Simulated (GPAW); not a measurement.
# MnTlCl3 (Pm-3m) in GPAW: convergence with plane-wave cutoff (eV)

Aim: find how far plane-wave cutoff (eV) must go before the results for MnTlCl3 settle, at RPBE. This setting moves, with any that are tied to it; all else stays.

All numbers are computed with GPAW 26.7.0; they aren't measurements. Logs are shortened: lines on timing, memory, paths and dates and some standing lists are left out, and cuts for length are marked. The log counts tension as positive stress, the text compression.

## 1. The crystal as given

Symmetry: Pm-3m, No. 221, cubic system. Conventional cell: a = 5.069 Å, b = 5.069 Å, c = 5.069 Å, α = 90.00°, β = 90.00°, γ = 90.00°. Tl (site symmetry m-3m) is surrounded by 12 Cl at 3.58 Å. Around Mn (site symmetry m-3m) lie 6 Cl at 2.53 Å. Around Cl (site symmetry 4/mmm) lie 2 Mn at 2.53 Å.

The cell comes from a database or a generator and needn't be the stable form of this composition.

## 2. With plane-wave cutoff (eV) 200

The input, run.py:

```python
from ase.dft.bandgap import bandgap
from ase.io import read, write
from ase.units import GPa
from gpaw import GPAW, PW

atoms = read('POSCAR')
atoms.set_initial_magnetic_moments([0.0, 4.0, 0.0, 0.0, 0.0])

calc = GPAW(mode=PW(200),
            xc='RPBE',
            kpts={'size': (4, 4, 4), 'gamma': True},
            occupations={'name': 'fermi-dirac', 'width': 0.05},
            nbands=42,
            convergence={'density': 1e-05, 'energy': 1e-05},
            maxiter=100,
            txt='gpaw.txt')
atoms.calc = calc
energy = atoms.get_potential_energy()
forces = atoms.get_forces()
stress = atoms.get_stress()
calc.write('gs.gpw')
write('result.traj', atoms)
print(f'Energy: {energy:.6f} eV')
print('Forces (eV/A):')
print(forces.round(4))
print('Stress (GPa):', (stress / GPa).round(3))
print('Moments:', calc.get_magnetic_moments().round(3))
print('Fermi level:', round(calc.get_fermi_level(), 4), 'eV')
print(f'Gap: {bandgap(calc)[0]:.4f} eV, direct: {bandgap(calc, direct=True)[0]:.4f} eV')
```

The input, POSCAR:

```
MnTlCl3
1.0
    5.0692730000      0.0000000000      0.0000000000
    0.0000000000      5.0692730000      0.0000000000
    0.0000000000      0.0000000000      5.0692730000
Tl Mn Cl
1 1 3
Direct
    0.0000000000      0.0000000000      0.0000000000
    0.5000000000      0.5000000000      0.5000000000
    0.5000000000      0.0000000000      0.5000000000
    0.5000000000      0.5000000000      0.0000000000
    0.0000000000      0.5000000000      0.5000000000
```

Potentials or basis: the program's PAW data sets (release 1.2.1) made for this functional, pw.

On the command line:

```
OMP_NUM_THREADS=1 python run.py
```

Wall time 22 s (1 thread of Arm Neoverse V1, shared host); peak memory 0.15 GiB.

Results:

```
Free energy            : -18.9914 eV
Pressure               : -7.8 GPa
Band gap on the k mesh : 1.32 eV, indirect (least direct gap 1.82 eV)
Net moment             : 5.00 μB per cell
Site moments           : Tl +0.00; Mn +4.41; Cl +0.04 μB
```

## 3. With plane-wave cutoff (eV) 250

run.py, as its differences from that of step 2:

```diff
@@ -8,3 +8,3 @@
 
-calc = GPAW(mode=PW(200),
+calc = GPAW(mode=PW(250),
             xc='RPBE',
```

POSCAR is that of step 2.

Potentials or basis: the program's PAW data sets (release 1.2.1) made for this functional, pw.

On the command line:

```
OMP_NUM_THREADS=1 python run.py
```

Run time: 21 s. Hardware: 1 thread of Arm Neoverse V1, shared host; peak memory 0.16 GiB.

Results:

| Quantity | Value |
| --- | --- |
| Free energy | -20.2694 eV |
| Pressure | 0.5 GPa |
| Band gap on the k mesh | 1.27 eV, indirect (least direct gap 1.78 eV) |
| Net moment | 5.00 μB per cell |
| Site moments | Tl +0.00; Mn +4.39; Cl +0.04 μB |

## 4. With plane-wave cutoff (eV) 300

run.py, as its differences from that of step 3:

```diff
@@ -8,3 +8,3 @@
 
-calc = GPAW(mode=PW(250),
+calc = GPAW(mode=PW(300),
             xc='RPBE',
```

POSCAR is that of step 3.

On the command line:

```
OMP_NUM_THREADS=1 python run.py
```

It took 33 s on 1 thread of Arm Neoverse V1, shared host; peak memory 0.17 GiB.

What came out:

```
Free energy            : -20.6975 eV
Pressure               : 0.4 GPa
Band gap on the k mesh : 1.26 eV, indirect (least direct gap 1.78 eV)
Net moment             : 5.00 μB per cell
Site moments           : Tl +0.00; Mn +4.39; Cl +0.04 μB
```

## 5. With plane-wave cutoff (eV) 350

run.py, as its differences from that of step 4:

```diff
@@ -8,3 +8,3 @@
 
-calc = GPAW(mode=PW(300),
+calc = GPAW(mode=PW(350),
             xc='RPBE',
```

POSCAR is that of step 4.

On the command line:

```
OMP_NUM_THREADS=1 python run.py
```

It took 39 s on 1 thread of Arm Neoverse V1, shared host; peak memory 0.19 GiB.

What came out:

```
Free energy            : -21.0669 eV
Pressure               : 0.6 GPa
Band gap on the k mesh : 1.27 eV, indirect (least direct gap 1.78 eV)
Net moment             : 5.00 μB per cell
Site moments           : Tl +0.00; Mn +4.39; Cl +0.04 μB
```

## 6. With plane-wave cutoff (eV) 400

run.py, as its differences from that of step 5:

```diff
@@ -8,3 +8,3 @@
 
-calc = GPAW(mode=PW(350),
+calc = GPAW(mode=PW(400),
             xc='RPBE',
```

POSCAR is that of step 5.

Potentials or basis: the program's PAW data sets (release 1.2.1) made for this functional, pw.

On the command line:

```
OMP_NUM_THREADS=1 python run.py
```

It took 41 s on 1 thread of Arm Neoverse V1, shared host; peak memory 0.2 GiB.

What came out:

| Quantity | Value |
| --- | --- |
| Free energy | -21.3141 eV |
| Pressure | 1.2 GPa |
| Band gap on the k mesh | 1.27 eV, indirect (least direct gap 1.78 eV) |
| Net moment | 5.00 μB per cell |
| Site moments | Tl +0.00; Mn +4.39; Cl +0.04 μB |

## 7. With plane-wave cutoff (eV) 500

run.py, as its differences from that of step 6:

```diff
@@ -8,3 +8,3 @@
 
-calc = GPAW(mode=PW(400),
+calc = GPAW(mode=PW(500),
             xc='RPBE',
```

POSCAR is that of step 6.

On the command line:

```
OMP_NUM_THREADS=1 python run.py
```

Wall time 59 s (1 thread of Arm Neoverse V1, shared host); peak memory 0.23 GiB.

It converged, with:

- Free energy: -21.4968 eV
- Pressure: 2.1 GPa
- Band gap on the k mesh: 1.27 eV, indirect (least direct gap 1.78 eV)
- Net moment: 5.00 μB per cell
- Site moments: Tl +0.00; Mn +4.39; Cl +0.04 μB

## 8. With plane-wave cutoff (eV) 600

run.py, as its differences from that of step 7:

```diff
@@ -8,3 +8,3 @@
 
-calc = GPAW(mode=PW(500),
+calc = GPAW(mode=PW(600),
             xc='RPBE',
```

POSCAR is that of step 7.

On the command line:

```
OMP_NUM_THREADS=1 python run.py
```

Wall time 78 s (1 thread of Arm Neoverse V1, shared host); peak memory 0.27 GiB.

It converged, with:

| Item | Value |
| --- | --- |
| Free energy | -21.5331 eV |
| Pressure | 2.3 GPa |
| Band gap on the k mesh | 1.27 eV, indirect (least direct gap 1.78 eV) |
| Net moment | 5.00 μB per cell |
| Site moments | Tl +0.00; Mn +4.39; Cl +0.04 μB |

## 9. With plane-wave cutoff (eV) 800

run.py, as its differences from that of step 8:

```diff
@@ -8,3 +8,3 @@
 
-calc = GPAW(mode=PW(600),
+calc = GPAW(mode=PW(800),
             xc='RPBE',
```

POSCAR is that of step 8.

Potentials or basis: the program's PAW data sets (release 1.2.1) made for this functional, pw.

On the command line:

```
OMP_NUM_THREADS=1 python run.py
```

Wall time 2 min (1 thread of Arm Neoverse V1, shared host); peak memory 0.36 GiB.

It converged, with:

| Quantity | Value |
| --- | --- |
| Free energy | -21.5473 eV |
| Pressure | 2.3 GPa |
| Band gap on the k mesh | 1.27 eV, indirect (least direct gap 1.78 eV) |
| Net moment | 5.00 μB per cell |
| Site moments | Tl +0.00; Mn +4.39; Cl +0.04 μB |

## 10. With plane-wave cutoff (eV) 1000

run.py, as its differences from that of step 9:

```diff
@@ -8,3 +8,3 @@
 
-calc = GPAW(mode=PW(800),
+calc = GPAW(mode=PW(1000),
             xc='RPBE',
```

POSCAR is that of step 9.

Potentials or basis: the program's PAW data sets (release 1.2.1) made for this functional, pw.

On the command line:

```
OMP_NUM_THREADS=1 python run.py
```

gpaw.txt:

```text
__  _  _
 | _ |_)|_||  |
 |__||  | ||/\| - 26.7.0

Input parameters:
  mode=PW(ecut=1000.0),
  convergence={'density': 1e-05, 'energy': 1e-05},
  kpts=MonkhorstPack(size=(4, 4, 4), gamma=True),
  maxiter=100,
  nbands=42,
  occupations=Occupations(name='fermi-dirac', width=0.05),
  xc=XC(name='RPBE')

Diagonalizing LCAO Hamiltonian
Converting LCAO to pw mode
    .-----------.
   /|           |
  / |           |
 *  |           |
 |  |           |
 | Cl    Mn     |
 |  .--Cl-------.
 | /     Cl    /
 |/           /
 Tl----------*

Atoms  # Å, Bohr magnetons
|   | symbol |        x |        y |        z |    initial magnetic moments |
|---|--------|----------|----------|----------|-----------------------------|
| 0 |     Tl | 0.000000 | 0.000000 | 0.000000 | ( 0.0000,  0.0000,  0.0000) |
| 1 |     Mn | 2.534636 | 2.534636 | 2.534636 | ( 0.0000,  0.0000,  4.0000) |
| 2 |     Cl | 2.534636 | 0.000000 | 2.534636 | ( 0.0000,  0.0000,  0.0000) |
| 3 |     Cl | 2.534636 | 2.534636 | 0.000000 | ( 0.0000,  0.0000,  0.0000) |
| 4 |     Cl | 0.000000 | 2.534636 | 2.534636 | ( 0.0000,  0.0000,  0.0000) |

Unit cell  # Å
| periodic |        x |        y |        z |  lengths |    angles |
|----------|----------|----------|----------|----------|-----------|
|      yes | 5.069273 | 0.000000 | 0.000000 | 5.069273 | 90.000000 |
|      yes | 0.000000 | 5.069273 | 0.000000 | 5.069273 | 90.000000 |
|      yes | 0.000000 | 0.000000 | 5.069273 | 5.069273 | 90.000000 |

Number of symmetries: 48
Symmetry operations  # r_c * U_cc + t_c -> r_c
|    | kind |            matrix            |
|----|------|------------------------------|
|  0 |  E   |  1, 0, 0,  0, 1, 0,  0, 0, 1 |
|  1 |  σ   |  1, 0, 0,  0, 1, 0,  0, 0,-1 |
|  2 |  σ   |  1, 0, 0,  0, 0, 1,  0, 1, 0 |
|  3 |  C4  |  1, 0, 0,  0, 0, 1,  0,-1, 0 |
|  4 |  C4  |  1, 0, 0,  0, 0,-1,  0, 1, 0 |
|  5 |  σ   |  1, 0, 0,  0, 0,-1,  0,-1, 0 |
|  6 |  σ   |  1, 0, 0,  0,-1, 0,  0, 0, 1 |
|  7 |  C2  |  1, 0, 0,  0,-1, 0,  0, 0,-1 |
|  8 |  σ   |  0, 1, 0,  1, 0, 0,  0, 0, 1 |
|  9 |  C2  |  0, 1, 0,  1, 0, 0,  0, 0,-1 |
| 10 |  C3  |  0, 1, 0,  0, 0, 1,  1, 0, 0 |
| 11 |  S6  |  0, 1, 0,  0, 0, 1, -1, 0, 0 |
| 12 |  S6  |  0, 1, 0,  0, 0,-1,  1, 0, 0 |
| 13 |  C3  |  0, 1, 0,  0, 0,-1, -1, 0, 0 |
| 14 |  C4  |  0, 1, 0, -1, 0, 0,  0, 0, 1 |
| 15 |  S4  |  0, 1, 0, -1, 0, 0,  0, 0,-1 |
| 16 |  C3  |  0, 0, 1,  1, 0, 0,  0, 1, 0 |
| 17 |  S6  |  0, 0, 1,  1, 0, 0,  0,-1, 0 |
| 18 |  σ   |  0, 0, 1,  0, 1, 0,  1, 0, 0 |
| 19 |  C4  |  0, 0, 1,  0, 1, 0, -1, 0, 0 |
| 20 |  C2  |  0, 0, 1,  0,-1, 0,  1, 0, 0 |
| 21 |  S4  |  0, 0, 1,  0,-1, 0, -1, 0, 0 |
| 22 |  S6  |  0, 0, 1, -1, 0, 0,  0, 1, 0 |
| 23 |  C3  |  0, 0, 1, -1, 0, 0,  0,-1, 0 |
| 24 |  S6  |  0, 0,-1,  1, 0, 0,  0, 1, 0 |
| 25 |  C3  |  0, 0,-1,  1, 0, 0,  0,-1, 0 |
| 26 |  C4  |  0, 0,-1,  0, 1, 0,  1, 0, 0 |
| 27 |  σ   |  0, 0,-1,  0, 1, 0, -1, 0, 0 |
| 28 |  S4  |  0, 0,-1,  0,-1, 0,  1, 0, 0 |
| 29 |  C2  |  0, 0,-1,  0,-1, 0, -1, 0, 0 |
| 30 |  C3  |  0, 0,-1, -1, 0, 0,  0, 1, 0 |
| 31 |  S6  |  0, 0,-1, -1, 0, 0,  0,-1, 0 |
| 32 |  C4  |  0,-1, 0,  1, 0, 0,  0, 0, 1 |
[... 144 lines left out ...]
  Pratt-step length: 0.05
  Maximum mixing coefficient: 0.75
  Old densities: 10
  SVD Regularization: 0.005
  Good broyden scale: 1.0
  Trust region scale: 1.0
  Backstep threshold: 4.0
  History deletion threshold: 6.0
  Fourier metric: weight=20.0, sigma=0.015

occupation numbers:
  Fermi-Dirac:
    width: 0.0500  # eV

poisson solver:
  ecut: 8000.0  # eV

xc functional:
  name: RPBE with 2 nearest neighbor stencil

convergence criteria:
- Maximum integral of absolute [dens]ity change: 1e-05 electrons / valence electron
- Maximum [total energy] change in last 3 cyles: 1e-05 eV / valence electron
- Maximum integral of absolute [eigenst]ate change: 4e-08 eV^2 / valence electron
maximum number of iterations: 100

SCF iterations
|iter     | |      energy | eigst |  dens |  magmom |
|---------|-|-------------|-------|-------|---------|
|iter:   1| |  -21.777143 | +0.15 |       |  +4.0044|
|iter:   2| |  -21.769057 | -1.51 | -1.13 |  +4.0542|
|iter:   3| |  -21.523823 | -1.85 | -1.17 |  +4.6599|
|iter:   4| |  -21.555098 | -2.61 | -1.63 |  +4.9200|
|iter:   5| |  -21.550511 | -3.10 | -2.09 |  +4.9678|
|iter:   6| |  -21.552814 | -4.05 | -2.37 |  +5.0106|
|iter:   7| |  -21.552833 | -5.26 | -3.16 |  +5.0021|
|iter:   8| |  -21.552845c| -6.13 | -3.64 |  +5.0009|
|iter:   9| |  -21.552845c| -7.23 | -4.28 |  +5.0002|
|iter:  10| |  -21.552845c| -7.88c| -4.73 |  +5.0000|
|iter:  11| |  -21.552845c| -8.67c| -5.54c|  +5.0000|

Converged in 11 steps
Energy contributions relative to reference atoms: (reference = -619256.245727)

Energy contributions:
  Kinetic:          38.995565
  Coulomb:         -36.268889
  Zero:              0.373664
  External:          0.000000
  Xc:              -24.653185
  Entropy:          -0.000001
  Spinorbit:         0.000000
  ----------------------------
  Free energy:     -21.552846
  Extrapolated:    -21.552845

dipole moment: (-39.964668, -39.964668, -39.964668)  # |e|*Ang

Total magnetic moment: (0.000000, 0.000000, 4.999986)

Local magnetic moments
|        x |        y |        z |
|----------|----------|----------|
| 0.000000 | 0.000000 | 0.000946 |  # Tl   0
| 0.000000 | 0.000000 | 4.392833 |  # Mn   1
| 0.000000 | 0.000000 | 0.041218 |  # Cl   2
| 0.000000 | 0.000000 | 0.041218 |  # Cl   3
| 0.000000 | 0.000000 | 0.041218 |  # Cl   4

Fermi level: 4.460
Eigenvalues  # (at kpt = [0.000, 0.000, 0.000])
| band index |      eig [eV] | occ [0-1] |      eig [eV] | occ [0-1] |
|------------|---------------|-----------|---------------|-----------|
|          0 |       -78.014 |     1.000 |       -73.064 |     1.000 |
|        ... |               |           |               |           |
|         17 |         0.878 |     1.000 |         1.036 |     1.000 |
|         18 |         0.878 |     1.000 |         1.036 |     1.000 |
|         19 |         0.963 |     1.000 |         1.185 |     1.000 |
|         20 |         0.963 |     1.000 |         1.185 |     1.000 |
|         21 |         0.963 |     1.000 |         1.185 |     1.000 |
|         22 |         1.108 |     1.000 |         5.097 |     0.000 |
|         23 |         1.108 |     1.000 |         5.097 |     0.000 |
|         24 |         1.108 |     1.000 |         5.097 |     0.000 |
|         25 |         1.218 |     1.000 |         5.437 |     0.000 |
|         26 |         1.218 |     1.000 |         5.437 |     0.000 |
|         27 |         5.523 |     0.000 |         7.188 |     0.000 |
|         28 |         8.435 |     0.000 |         8.445 |     0.000 |
|         29 |         8.435 |     0.000 |         8.445 |     0.000 |
|         30 |         8.435 |     0.000 |         8.445 |     0.000 |
|         31 |        10.220 |     0.000 |        10.240 |     0.000 |
|        ... |               |           |               |           |
|         41 |        15.553 |     0.000 |        16.604 |     0.000 |

Gap: 1.273 eV
Transition (v -> c):
  (s=0, k=9, n=26, [0.50, 0.50, 0.50]) -> (s=1, k=0, n=22, [0.00, 0.00, 0.00])
Direct/indirect transitions are different
Direct gap: 1.781 eV
Transition at: (s=0->1, k=7, n=26, [0.50, 0.50, 0.00])

Forces  # eV/Ang
|        x |        y |        z |
|----------|----------|----------|
| -0.00000 | -0.00000 |  0.00000 |  # Tl   0
| -0.00000 | -0.00000 | -0.00000 |  # Mn   1
| -0.00000 |  0.00000 | -0.00000 |  # Cl   2
| -0.00000 | -0.00000 |  0.00000 |  # Cl   3
|  0.00000 | -0.00000 | -0.00000 |  # Cl   4

Stress tensor  # eV/Ang^3
|         x |         y |         z |
|-----------|-----------|-----------|
| -0.014609 |  0.000000 |  0.000000 |
|  0.000000 | -0.014609 |  0.000000 |
|  0.000000 |  0.000000 | -0.014609 |

# Writing to gs.gpw (mode='')
```

stdout:

```text
Energy: -21.552845 eV
Forces (eV/A):
[[-0. -0.  0.]
 [-0. -0. -0.]
 [-0.  0. -0.]
 [-0. -0.  0.]
 [ 0. -0. -0.]]
Stress (GPa): [-2.341 -2.341 -2.341  0.     0.     0.   ]
Moments: [1.000e-03 4.393e+00 4.100e-02 4.100e-02 4.100e-02]
Fermi level: 4.4605 eV
Gap: 1.2726 eV, direct: 1.7814 eV
```

Run time: 2.7 min. Hardware: 1 thread of Arm Neoverse V1, shared host; peak memory 0.47 GiB.

What came out:

* Free energy: -21.5528 eV
* Pressure: 2.3 GPa
* Band gap on the k mesh: 1.27 eV, indirect (least direct gap 1.78 eV)
* Net moment: 5.00 μB per cell
* Site moments: Tl +0.00; Mn +4.39; Cl +0.04 μB

## 11. Summary

```
plane-wave cutoff (eV)  energy less the tightest run, at zero smearing (meV/atom)  pressure (GPa)  largest site moment (μB)  gap on the mesh (eV)  SCF cycles  CPU time (s)  peak memory (GiB)
                   200                                                     512.28           -7.78                      4.41                 1.317          11            22               0.15
                   250                                                     256.69            0.45                      4.39                 1.266          11            21               0.16
                   300                                                     171.06            0.39                      4.39                 1.265          11            33               0.17
                   350                                                      97.20            0.56                      4.39                 1.268          11            39               0.19
                   400                                                      47.76            1.19                      4.39                 1.270          11            41                0.2
                   500                                                      11.21            2.06                      4.39                 1.273          11            59               0.23
                   600                                                       3.96            2.28                      4.39                 1.273          11            78               0.27
                   800                                                       1.11            2.33                      4.39                 1.273          11           120               0.36
                  1000                                                       0.00            2.34                      4.39                 1.273          11           160               0.47
```

Against the tightest run, the pressure stays within 0.1 GPa from 600 on; the largest site moment stays within 0.02 μB from 200 on; the gap on the mesh stays within 0.01 eV from 250 on. Not settled before the last step: the energy (to 1 meV/atom). The tightest run that finished is the yardstick and may itself not be fully converged.

